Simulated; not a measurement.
# Mo2N: alloying with W, part 2 of 4

Aim: let W take some of the Mo sites of Mo2N in small ordered cells, and find the energy of mixing, the volume and the gap against composition.

DFT PBEsol, scalar-relativistic, plane waves, PAW. The steps go on from the part before.

## Step 5: End member W2N in the supercell

input.yaml reads:

```yaml
crystal:
  lattice:
    - [2.1247820207, -2.1247820207, 3.9541234145]
    - [2.1247820207, -2.1247820207, -3.9541234145]
    - [4.2495640413, 4.2495640413, 0.0]
  atoms:
    - { symbol: W, position: [0.7651135719, 0.2348864281, 0.5] }
    - { symbol: W, position: [0.2651135719, 0.7348864281, 0.0] }
    - { symbol: W, position: [0.2651135719, 0.2348864281, 0.25] }
    - { symbol: W, position: [0.7651135719, 0.7348864281, 0.75] }
    - { symbol: W, position: [0.7348864281, 0.7651135719, 0.25] }
    - { symbol: W, position: [0.2348864281, 0.2651135719, 0.75] }
    - { symbol: W, position: [0.2348864281, 0.7651135719, 0.5] }
    - { symbol: W, position: [0.7348864281, 0.2651135719, 0.0] }
    - { symbol: "N", position: [0.5, 0.5, 0.5] }
    - { symbol: "N", position: [0.0, 0.0, 0.0] }
    - { symbol: "N", position: [1.0, 0.5, 0.25] }
    - { symbol: "N", position: [0.5, 1.0, 0.75] }
basis:
  ecutwfc: 420
kpoints:
  mp_grid: { grid: [8, 8, 6] }
hamiltonian:
  xc: pbesol
scf:
  occupations: { method: gaussian, width: 0.1 }
output:
  forces: true
  stress: true
  eigenvalues: true
relax:
  adjacent_minimum: "off"
  f_tol: 0.015
  max_steps: 60
  cell: { stress_tol: 0.15 }
```

Run with:

```bash
dft run input.yaml --threads 2 --pin off --max-ram 5120MiB --backend cpu --events-out ev --progress --plain --runs-dir out
```

Standard output:

```text
Warning: RAYON_NUM_THREADS=2 ignored (pool sized by the plan → 2); use --threads N
Engine: dft, aarch64-unknown-linux-gnu
Pseudopotentials: kind: paw
Pseudopotential: W, paw, valence charge 14, recommended cutoff 420 eV (normal), W.paw
Pseudopotential: N, paw, valence charge 5, recommended cutoff 420 eV (normal), N.paw
Functional definition: PBEsol
  exchange = pbesol_x
  correlation = pbesol_c
Crystal: 12 atoms, lattice volume = 142.813 Å³
Basis set: ecut = 420 eV, 2779 PW (Γ), exchange–correlation on 72×72×90 points (8 copies of the dense FFT grid, shifted against one another)
Bands: 80, of which v1, the nominal top of the filled ones, is band 66 counted from 1 (65 counted from 0)
Symmetry: 16 space group operations
Space group: I41/amd (ITA 141), of the structure as read, at distance tolerance 5.2e-5 Å
k-points: 84 of 384
Non-local potential: W, projectors of the file, l = 0: 3, l = 1: 2, l = 2: 2, l = 3: 1
Non-local potential: N, projectors of the file, l = 0: 2, l = 1: 2, l = 2: 1
PAW form: soft (Blöchl's): semilocal exchange-correlation on the pseudo side does not see the compensation charge
PAW frozen core: W, regenerated for the run's functional, and the local potential with it (the file was generated under x = pbe(κ = 0.804, μ = 0.2195149727645171), c = pbe(β = 0.06672455060314922))
PAW frozen core: N, regenerated for the run's functional, and the local potential with it (the file was generated under x = pbe(κ = 0.804, μ = 0.2195149727645171), c = pbe(β = 0.06672455060314922))
PAW one-centre angular grid: W, 590 points (default); XC on 64 Gauss nodes
PAW one-centre angular grid: N, 110 points (default); XC on 64 Gauss nodes
Initial density: superposition of atomic densities (neutral atoms: chi_scale 0, normalization atom), corrected by the library's trained network
Initial wavefunctions: pseudopotential atomic-orbital guess
Functional: x = pbesol(κ = 0.804, μ = 0.12345679012345678), c = pbesol(β = 0.046)
SCF iter   1: F=—  HF=-83569.062520 eV  |F-HF|=—  |Δ(HF+E_count)|=         —  Δρ=1.26e-2  dr2=1.80e-1  ethr=1.77e-3  ⟨swp⟩=4.9  Hψ=24997  notcnv=0
preconditioner: auto → Kerker (q_TF=auto, 2.693 Å⁻¹)  [metal: Δε(μ)=0.014 eV  Ē_g=8.050 eV  σ=0.100 eV  W_gap=0.08  n_scr=48 (ndim 8)  ℏωp=25.6 eV  f_vac=0.000  D(μ)=6.60/eV (n_scr^D=64)]
SCF iter   2: F=—  HF=-83569.024092 eV  |F-HF|=—  |Δ(HF+E_count)|=   3.84e-2  Δρ=5.38e-3  dr2=3.18e-2  ethr=1.36e-4  ⟨swp⟩=2.0  Hψ=8609  notcnv=0
SCF iter   3: F=—  HF=-83569.016715 eV  |F-HF|=—  |Δ(HF+E_count)|=   7.38e-3  Δρ=1.34e-3  dr2=2.24e-3  ethr=2.41e-5  ⟨swp⟩=2.0  Hψ=8910  notcnv=0
SCF iter   4: F=—  HF=-83569.016101 eV  |F-HF|=—  |Δ(HF+E_count)|=   6.14e-4  Δρ=1.80e-4  dr2=4.41e-5  ethr=1.69e-6  ⟨swp⟩=2.0  Hψ=7940  notcnv=0
SCF iter   5: F=—  HF=-83569.016092 eV  |F-HF|=—  |Δ(HF+E_count)|=   9.44e-6  Δρ=3.38e-5  dr2=2.03e-6  ethr=3.34e-8  ⟨swp⟩=2.0  Hψ=8786  notcnv=0
SCF iter   6: F=-83569.016091 eV  HF=-83569.016091 eV  |F-HF|=5.21e-8  |Δ(HF+E_count)|=   4.77e-7  Δρ=6.76e-6  dr2=8.46e-8  ethr=7.58e-11  ⟨swp⟩=9.5  Hψ=31763  notcnv=0
SCF 1 converged in 6 iterations: F = -83569.016091 eV  dr2 = 8.46e-8
relax step   1: F+E_penalty+E_count = -83569.01609127 eV  Δ(F+E_penalty+E_count) = +0.000e0 eV  max|allowed force component| = 1.563e-2 eV/Å  Δτ_max = 0.0000 Å  P = -0.049 GPa  Ω = 142.813 Å³  (6 SCF iters, dr2 threshold 1.00e-7 eV, accepted)
[... 13 lines left out ...]
relax step   2: F+E_penalty+E_count = -83569.01609659 eV  Δ(F+E_penalty+E_count) = -5.317e-6 eV  max|allowed force component| = 3.266e-3 eV/Å  Δτ_max = 0.0017 Å  P = -0.135 GPa  Ω = 142.863 Å³  energy of the carried Pulay correction = -1.034e-4 eV  (6 SCF iters, dr2 threshold 1.53e-8 eV, accepted)
[... 25 lines left out ...]
relax step   4: F+E_penalty+E_count = -83569.01624969 eV  Δ(F+E_penalty+E_count) = -1.531e-4 eV  max|allowed force component| = 8.456e-4 eV/Å  Δτ_max = 0.0001 Å  P = -0.012 GPa  Ω = 142.817 Å³  energy of the carried Pulay correction = -7.993e-6 eV  (6 SCF iters, accepted)
[... 15 lines left out ...]
relax step   5: F+E_penalty+E_count = -83569.01623583 eV  Δ(F+E_penalty+E_count) = +1.386e-5 eV  max|allowed force component| = 8.434e-4 eV/Å  Δτ_max = 0.0000 Å  P = -0.012 GPa  Ω = 142.817 Å³  stress off target by 2.11e-2 GPa  SCF on the basis re-selected at this cell (its energy is not comparable with the rows above)  (7 SCF iters)
[... 1 line left out ...]
SCF converged after 7 iterations
Free energy (F): -83569.016236 eV
Harris-Foulkes:  -83569.016236 eV  (|F-HF|=1.46e-11)
Internal energy: -83568.983363 eV  (E = F + TS)
E sigma→0 (E₀):  -83568.999799 eV
Entropy (-TS):   -0.032873 eV (-2.739 meV/atom)
Fermi energy:    22.975293 eV
--- Per-component energies (eV) ---
  E_band       = -475.018427
  E_kinetic    = 4151.930299
  E_local      = -5178.043968  (includes V_loc(G=0)·N_el)
  E_nonlocal   = 207.251526
  E_hartree    = 1831.487822
  E_xc         = -2366.744852
  E_vxc        = -2222.375660  (∫ρ·V_xc dr)
  E_paw        = -67980.454296  (= ΣΔE_a)
  E_vpaw       = -1096.756211  (= ΣTr[D̂ρ^β])
  E_aug_tail   = -0.000055  (compensation charges beyond the density's cutoff)
  E_ewald      = -14236.296569
  E_core_change = 1.886733  (= ΣΔE_core)
  E_smearing   = -0.032873  (= −TS)
  E_closure    = 0.000000  (closes the sum)
  Σ components = -83569.016236   (vs F -83569.016236, Δ=0.00e0)
--- Forces (eV/Å), atoms counted from 1 ---
  atom   1  W      0.00000000     0.00000000     0.00084339
  atom   2  W      0.00000000     0.00000000     0.00084339
  atom   3  W      0.00000000     0.00000000     0.00084339
  atom   4  W      0.00000000     0.00000000     0.00084339
  atom   5  W     -0.00000000    -0.00000000    -0.00084339
  atom   6  W     -0.00000000    -0.00000000    -0.00084339
  atom   7  W     -0.00000000    -0.00000000    -0.00084339
  atom   8  W     -0.00000000    -0.00000000    -0.00084339
  atom   9  N     -0.00000000     0.00000000    -0.00000000
  atom  10  N     -0.00000000     0.00000000    -0.00000000
  atom  11  N      0.00000000     0.00000000     0.00000000
  atom  12  N      0.00000000     0.00000000     0.00000000
  max |Σ_I F_I| component: 2.64e-17 eV/Å
--- Stress (GPa, compression-positive) ---
       -0.015069      -0.006029      -0.000000
       -0.006029      -0.015069       0.000000
       -0.000000       0.000000      -0.004931
  P = ⅓ Tr σ = -0.0117 GPa (-0.117 kbar)
--- Band table (eV; the first three rows and the last of 84) ---
[... 4 lines left out ...]
--- Relaxed structure (4 steps of the walk, 3 accepted, 1 SCFs on fresh bases) ---
  F+E_penalty+E_count = -83569.01623583 eV   max|allowed force component| = 8.434e-4 eV/Å   (the final SCF, on the basis selected at the relaxed cell)
  cell:  # Å, volume = 142.8173 Å³
    - [2.1241664551790134, -2.1241664551790134, 3.9575320502457316]
    - [2.1241664551790134, -2.1241664551790134, -3.9575320502457316]
    - [4.247249125279877, 4.247249125279877, 1.683204967157991e-33]
  atoms:
    - { symbol: W, position: [0.7648868061982625, 0.23511319380173773, 0.5] }
    - { symbol: W, position: [0.26488680619826244, 0.7351131938017378, 0.0] }
    - { symbol: W, position: [0.26488680619826244, 0.23511319380173767, 0.25] }
    - { symbol: W, position: [0.7648868061982625, 0.7351131938017379, 0.7500000000000001] }
    - { symbol: W, position: [0.7351131938017379, 0.7648868061982625, 0.2500000000000001] }
    - { symbol: W, position: [0.23511319380173762, 0.2648868061982624, 0.75] }
    - { symbol: W, position: [0.23511319380173773, 0.7648868061982625, 0.5] }
    - { symbol: W, position: [0.7351131938017378, 0.26488680619826244, 0.0] }
    - { symbol: N, position: [0.5000000000000001, 0.5000000000000001, 0.5] }
    - { symbol: N, position: [-4.284302023291352e-21, 4.2843020232913266e-21, 1.1957156540697864e-35] }
    - { symbol: N, position: [1.0000000000000002, 0.5000000000000002, 0.2500000000000001] }
    - { symbol: N, position: [0.5000000000000002, 1.0000000000000002, 0.7500000000000001] }
```

Wall time 3.3 min (2 threads of Arm Neoverse V1, shared host); peak memory 0.92 GiB.

Step by step:

```
step  energy from step 1 (eV/cell)  largest force component (eV/Å)  pressure (GPa)  volume (Å³)
   1                        0.0000                          0.0156           -0.05       142.81
   2                        0.0000                          0.0033           -0.13       142.86
   3                       -0.0003                          0.0010            0.31       142.70
   4                       -0.0002                          0.0008           -0.01       142.82
   5                       -0.0001                          0.0008           -0.01       142.82
```

Step 1 is the start. Step 5 repeats the geometry before it on a plane-wave basis chosen anew for that cell, so its energy need not be comparable with the rows above. Step 3 was tried and not accepted.

|  | before | after | change |
| --- | --- | --- | --- |
| a (Å) | 4.966 | 4.969 | 0.0 % |
| b (Å) | 4.966 | 4.969 | 0.0 % |
| c (Å) | 6.010 | 6.007 | -0.1 % |
| γ (°) | 105.53 | 105.60 | +0.1 % |
| volume (Å³/atom) | 11.90 | 11.90 | 0.0 % |
| shortest distance (Å) | 2.097 | 2.097 | 0.0 % |
| space group (0.01 Å) | I4_1/amd | I4_1/amd | same |

## Step 6: Variant: occupations.method fermi_dirac, occupations.width 0.025

input.yaml reads:

```yaml
crystal:
  lattice:
    - [2.1241664552, -2.1241664552, 3.9575320502]
    - [2.1241664552, -2.1241664552, -3.9575320502]
    - [4.2472491253, 4.2472491253, 0.0]
  atoms:
    - { symbol: W, position: [0.7648868062, 0.2351131938, 0.5] }
    - { symbol: W, position: [0.2648868062, 0.7351131938, 0.0] }
    - { symbol: W, position: [0.2648868062, 0.2351131938, 0.25] }
    - { symbol: W, position: [0.7648868062, 0.7351131938, 0.75] }
    - { symbol: W, position: [0.7351131938, 0.7648868062, 0.25] }
    - { symbol: W, position: [0.2351131938, 0.2648868062, 0.75] }
    - { symbol: W, position: [0.2351131938, 0.7648868062, 0.5] }
    - { symbol: W, position: [0.7351131938, 0.2648868062, 0.0] }
    - { symbol: "N", position: [0.5, 0.5, 0.5] }
    - { symbol: "N", position: [0.0, 0.0, 0.0] }
    - { symbol: "N", position: [1.0, 0.5, 0.25] }
    - { symbol: "N", position: [0.5, 1.0, 0.75] }
basis:
  ecutwfc: 420
kpoints:
  mp_grid: { grid: [8, 8, 6] }
hamiltonian:
  xc: pbesol
scf:
  occupations: { method: fermi_dirac, width: 0.025 }
output:
  forces: true
  eigenvalues: true
  stress: true
```

Run with:

```bash
dft run input.yaml --threads 2 --pin off --max-ram 5120MiB --backend cpu --events-out ev --progress --plain --runs-dir out
```

Standard output (excerpt; [...] marks lines left out):

```text
Warning: RAYON_NUM_THREADS=2 ignored (pool sized by the plan → 2); use --threads N
[...]
Pseudopotentials: kind: paw
Pseudopotential: W, paw, valence charge 14, recommended cutoff 420 eV (normal), W.paw
Pseudopotential: N, paw, valence charge 5, recommended cutoff 420 eV (normal), N.paw
Functional definition: PBEsol
[...]
Crystal: 12 atoms, lattice volume = 142.817 Å³
[...]
  atom   5  W      0.00000000     0.00000000     0.00395801
  atom   6  W     -0.00000000     0.00000000     0.00395801
  atom   7  W      0.00000000    -0.00000000     0.00395801
  atom   8  W      0.00000000    -0.00000000     0.00395801
[...]
--- Stress (GPa, compression-positive) ---
       -0.023217      -0.106523      -0.000000
       -0.106523      -0.023217       0.000000
        0.000000      -0.000000      -0.044764
  P = ⅓ Tr σ = -0.0304 GPa (-0.304 kbar)
--- Band table (eV; the first three rows and the last of 84) ---
[...]
```

Run time: 33 s. Hardware: 2 threads of Arm Neoverse V1, shared host; peak memory 0.89 GiB.

| run | ending | energy change | pressure (GPa) | gap (eV) | force (eV/Å) | cycles | time |
| --- | --- | --- | --- | --- | --- | --- | --- |
| step 5 | converged | 0 | 0.0 | 0.00 | 0.00 | - | 3.3 min |
| variant | converged | 0.0 meV/atom (σ→0) | 0.0 | 0.00 | 0.00 | 6 | 33 s |

Changing the smearing hardly moves the energy: 0.0 meV/atom.

## Step 7: x = 0.500: W on atoms 1 2 6 7

input.yaml reads:

```yaml
crystal:
  lattice:
    - [2.115755149, -2.115755149, 3.9657701596]
    - [2.115755149, -2.115755149, -3.9657701596]
    - [4.231510298, 4.231510298, 0.0]
  atoms:
    - { symbol: W, position: [0.7628330394, 0.2371669606, 0.5] }
    - { symbol: W, position: [0.2628330394, 0.7371669606, 0.0] }
    - { symbol: Mo, position: [0.2628330394, 0.2371669606, 0.25] }
    - { symbol: Mo, position: [0.7628330394, 0.7371669606, 0.75] }
    - { symbol: Mo, position: [0.7371669606, 0.7628330394, 0.25] }
    - { symbol: W, position: [0.2371669606, 0.2628330394, 0.75] }
    - { symbol: W, position: [0.2371669606, 0.7628330394, 0.5] }
    - { symbol: Mo, position: [0.7371669606, 0.2628330394, 0.0] }
    - { symbol: "N", position: [0.5, 0.5, 0.5] }
    - { symbol: "N", position: [0.0, 0.0, 0.0] }
    - { symbol: "N", position: [1.0, 0.5, 0.25] }
    - { symbol: "N", position: [0.5, 1.0, 0.75] }
basis:
  ecutwfc: 420
kpoints:
  mp_grid: { grid: [8, 8, 6] }
hamiltonian:
  xc: pbesol
scf:
  occupations: { method: gaussian, width: 0.1 }
output:
  forces: true
  stress: true
  eigenvalues: true
  write_density: true
  write_potential: true
  elf: true
  volumetric_format: npy
relax:
  adjacent_minimum: "off"
  f_tol: 0.015
  max_steps: 60
  cell: { stress_tol: 0.15 }
```

Run with:

```bash
dft run input.yaml --threads 2 --pin off --max-ram 5120MiB --backend cpu --events-out ev --progress --plain --runs-dir out
```

Standard output:

```text
Warning: RAYON_NUM_THREADS=2 ignored (pool sized by the plan → 2); use --threads N
Engine: dft, aarch64-unknown-linux-gnu
Pseudopotentials: kind: paw
Pseudopotential: W, paw, valence charge 14, recommended cutoff 420 eV (normal), W.paw
Pseudopotential: Mo, paw, valence charge 14, recommended cutoff 420 eV (normal), Mo.paw
Pseudopotential: N, paw, valence charge 5, recommended cutoff 420 eV (normal), N.paw
Functional definition: PBEsol
  exchange = pbesol_x
  correlation = pbesol_c
Crystal: 12 atoms, lattice volume = 142.020 Å³
Basis set: ecut = 420 eV, 2751 PW (Γ), exchange–correlation on 72×72×80 points (8 copies of the dense FFT grid, shifted against one another)
Bands: 80, of which v1, the nominal top of the filled ones, is band 66 counted from 1 (65 counted from 0)
Symmetry: 1 space group operations
Space group: P1 (ITA 1), of the structure as read, at distance tolerance 5.2e-5 Å
k-points: 196 of 384 (time reversal used)
Non-local potential: W, projectors of the file, l = 0: 3, l = 1: 2, l = 2: 2, l = 3: 1
Non-local potential: Mo, projectors of the file, l = 0: 3, l = 1: 2, l = 2: 2, l = 3: 1
Non-local potential: N, projectors of the file, l = 0: 2, l = 1: 2, l = 2: 1
PAW form: soft (Blöchl's): semilocal exchange-correlation on the pseudo side does not see the compensation charge
PAW frozen core: W, regenerated for the run's functional, and the local potential with it (the file was generated under x = pbe(κ = 0.804, μ = 0.2195149727645171), c = pbe(β = 0.06672455060314922))
PAW frozen core: Mo, regenerated for the run's functional, and the local potential with it (the file was generated under x = pbe(κ = 0.804, μ = 0.2195149727645171), c = pbe(β = 0.06672455060314922))
PAW frozen core: N, regenerated for the run's functional, and the local potential with it (the file was generated under x = pbe(κ = 0.804, μ = 0.2195149727645171), c = pbe(β = 0.06672455060314922))
PAW one-centre angular grid: W, 590 points (default); XC on 64 Gauss nodes
PAW one-centre angular grid: Mo, 590 points (default); XC on 64 Gauss nodes
PAW one-centre angular grid: N, 110 points (default); XC on 64 Gauss nodes
Initial density: superposition of atomic densities (neutral atoms: chi_scale 0, normalization atom), corrected by the library's trained network
Initial wavefunctions: pseudopotential atomic-orbital guess
Functional: x = pbesol(κ = 0.804, μ = 0.12345679012345678), c = pbesol(β = 0.046)
SCF iter   1: F=—  HF=-62133.956132 eV  |F-HF|=—  |Δ(HF+E_count)|=         —  Δρ=1.32e-2  dr2=2.34e-1  ethr=1.77e-3  ⟨swp⟩=4.8  Hψ=58854  notcnv=0
preconditioner: auto → Kerker (q_TF=auto, 2.695 Å⁻¹)  [metal: Δε(μ)=0.001 eV  Ē_g=7.590 eV  σ=0.100 eV  W_gap=0.01  n_scr=48 (ndim 8)  ℏωp=25.7 eV  f_vac=0.000  D(μ)=6.85/eV (n_scr^D=64)]
SCF iter   2: F=—  HF=-62133.913113 eV  |F-HF|=—  |Δ(HF+E_count)|=   4.30e-2  Δρ=5.35e-3  dr2=3.92e-2  ethr=1.77e-4  ⟨swp⟩=1.7  Hψ=18549  notcnv=0
SCF iter   3: F=—  HF=-62133.905607 eV  |F-HF|=—  |Δ(HF+E_count)|=   7.51e-3  Δρ=1.24e-3  dr2=1.81e-3  ethr=2.97e-5  ⟨swp⟩=2.0  Hψ=20965  notcnv=0
SCF iter   4: F=—  HF=-62133.905284 eV  |F-HF|=—  |Δ(HF+E_count)|=   3.23e-4  Δρ=2.13e-4  dr2=5.67e-5  ethr=1.37e-6  ⟨swp⟩=2.0  Hψ=20474  notcnv=0
SCF iter   5: F=—  HF=-62133.905313 eV  |F-HF|=—  |Δ(HF+E_count)|=   2.89e-5  Δρ=4.23e-5  dr2=2.31e-6  ethr=4.30e-8  ⟨swp⟩=2.0  Hψ=20972  notcnv=0
SCF iter   6: F=—  HF=-62133.905312 eV  |F-HF|=—  |Δ(HF+E_count)|=   3.72e-7  Δρ=7.15e-6  dr2=1.00e-7  ethr=1.75e-9  ⟨swp⟩=2.3  Hψ=21353  notcnv=0
SCF iter   7: F=-62133.905312 eV  HF=-62133.905312 eV  |F-HF|=6.46e-9  |Δ(HF+E_count)|=   2.13e-8  Δρ=2.13e-6  dr2=8.70e-9  ethr=7.58e-11  ⟨swp⟩=13.5  Hψ=103952  notcnv=0
SCF 1 converged in 7 iterations: F = -62133.905312 eV  dr2 = 8.70e-9
relax step   1: F+E_penalty+E_count = -62133.90531231 eV  Δ(F+E_penalty+E_count) = +0.000e0 eV  max|allowed force component| = 2.484e-1 eV/Å  Δτ_max = 0.0000 Å  P = -0.225 GPa  Ω = 142.020 Å³  (7 SCF iters, dr2 threshold 1.00e-7 eV, accepted)
[... 14 lines left out ...]
relax step   2: F+E_penalty+E_count = -62133.93475746 eV  Δ(F+E_penalty+E_count) = -2.945e-2 eV  max|allowed force component| = 1.543e-1 eV/Å  Δτ_max = 0.0226 Å  P = +0.237 GPa  Ω = 141.922 Å³  energy of the carried Pulay correction = +1.882e-4 eV  (6 SCF iters, dr2 threshold 1.20e-6 eV, accepted)
[... 10 lines left out ...]
relax step   3: F+E_penalty+E_count = -62133.93902958 eV  Δ(F+E_penalty+E_count) = -4.272e-3 eV  max|allowed force component| = 2.199e-1 eV/Å  Δτ_max = 0.0600 Å  P = +0.426 GPa  Ω = 142.239 Å³  energy of the carried Pulay correction = -4.221e-4 eV  (6 SCF iters, dr2 threshold 1.20e-6 eV, accepted)
[... 12 lines left out ...]
relax step   4: F+E_penalty+E_count = -62133.95430204 eV  Δ(F+E_penalty+E_count) = -1.527e-2 eV  max|allowed force component| = 7.900e-2 eV/Å  Δτ_max = 0.0291 Å  P = -0.073 GPa  Ω = 142.208 Å³  energy of the carried Pulay correction = -3.613e-4 eV  (6 SCF iters, dr2 threshold 1.20e-6 eV, accepted)
[... 12 lines left out ...]
relax step   5: F+E_penalty+E_count = -62133.95695861 eV  Δ(F+E_penalty+E_count) = -2.657e-3 eV  max|allowed force component| = 4.350e-2 eV/Å  Δτ_max = 0.0087 Å  P = +0.200 GPa  Ω = 142.101 Å³  energy of the carried Pulay correction = -1.562e-4 eV  (6 SCF iters, dr2 threshold 3.90e-7 eV, accepted)
[... 11 lines left out ...]
relax step   6: F+E_penalty+E_count = -62133.95799330 eV  Δ(F+E_penalty+E_count) = -1.035e-3 eV  max|allowed force component| = 3.564e-2 eV/Å  Δτ_max = 0.0129 Å  P = -0.037 GPa  Ω = 142.254 Å³  energy of the carried Pulay correction = -4.504e-4 eV  (6 SCF iters, dr2 threshold 4.50e-7 eV, accepted)
[... 11 lines left out ...]
relax step   7: F+E_penalty+E_count = -62133.95810027 eV  Δ(F+E_penalty+E_count) = -1.070e-4 eV  max|allowed force component| = 1.292e-1 eV/Å  Δτ_max = 0.0169 Å  P = -0.267 GPa  Ω = 142.386 Å³  energy of the carried Pulay correction = -7.034e-4 eV  (6 SCF iters, dr2 threshold 3.13e-7 eV, accepted)
Crystal: 12 atoms, lattice volume = 142.366 Å³
Basis set: ecut = 420 eV, 2765 PW (Γ), exchange–correlation on 72×72×80 points (8 copies of the dense FFT grid, shifted against one another)
iter 1 solved again at ethr=6.34e-7 eV; its pass at ethr=3.10e-3 eV (dr2=8.37e-4 eV) is discarded
SCF iter   1: F=—  HF=-62133.959985 eV  |F-HF|=—  |Δ(HF+E_count)|=         —  Δρ=8.02e-4  dr2=8.43e-4  ethr=6.34e-7  ⟨swp⟩=2.4  Hψ=68087  notcnv=0
preconditioner: auto → Kerker (q_TF=auto, 2.694 Å⁻¹)  [metal: Δε(μ)=0.006 eV  Ē_g=7.622 eV  σ=0.100 eV  W_gap=0.03  n_scr=48 (ndim 8)  ℏωp=25.7 eV  f_vac=0.000  D(μ)=6.24/eV (n_scr^D=58)]
SCF iter   2: F=—  HF=-62133.959853 eV  |F-HF|=—  |Δ(HF+E_count)|=   1.31e-4  Δρ=4.61e-4  dr2=3.10e-4  ethr=6.34e-7  ⟨swp⟩=1.0  Hψ=15680  notcnv=0
SCF iter   3: F=—  HF=-62133.959763 eV  |F-HF|=—  |Δ(HF+E_count)|=   9.09e-5  Δρ=6.28e-5  dr2=9.70e-6  ethr=2.35e-7  ⟨swp⟩=2.0  Hψ=19972  notcnv=0
iter 4 did not close the SCF: its close was put off for the readings that it lacked (scf_convergence_deferred on its scf_iter line)
SCF iter   4: F=-62133.959759 eV  HF=-62133.959759 eV  |F-HF|=3.27e-7  |Δ(HF+E_count)|=   3.53e-6  Δρ=2.11e-5  dr2=5.04e-7  ethr=7.35e-9  ⟨swp⟩=2.0  Hψ=21727  notcnv=0
iter 5 did not close the SCF: its close was put off for the readings that it lacked (scf_convergence_deferred on its scf_iter line)
SCF iter   5: F=-62133.959759 eV  HF=-62133.959759 eV  |F-HF|=1.67e-8  |Δ(HF+E_count)|=   1.23e-7  Δρ=5.00e-6  dr2=3.13e-8  ethr=3.82e-10  ⟨swp⟩=2.0  Hψ=22386  notcnv=0
```

It took 22 min on 2 threads of Arm Neoverse V1, shared host.

The run hit its time limit, so its numbers aren't used.

[end of part 2 of 4]
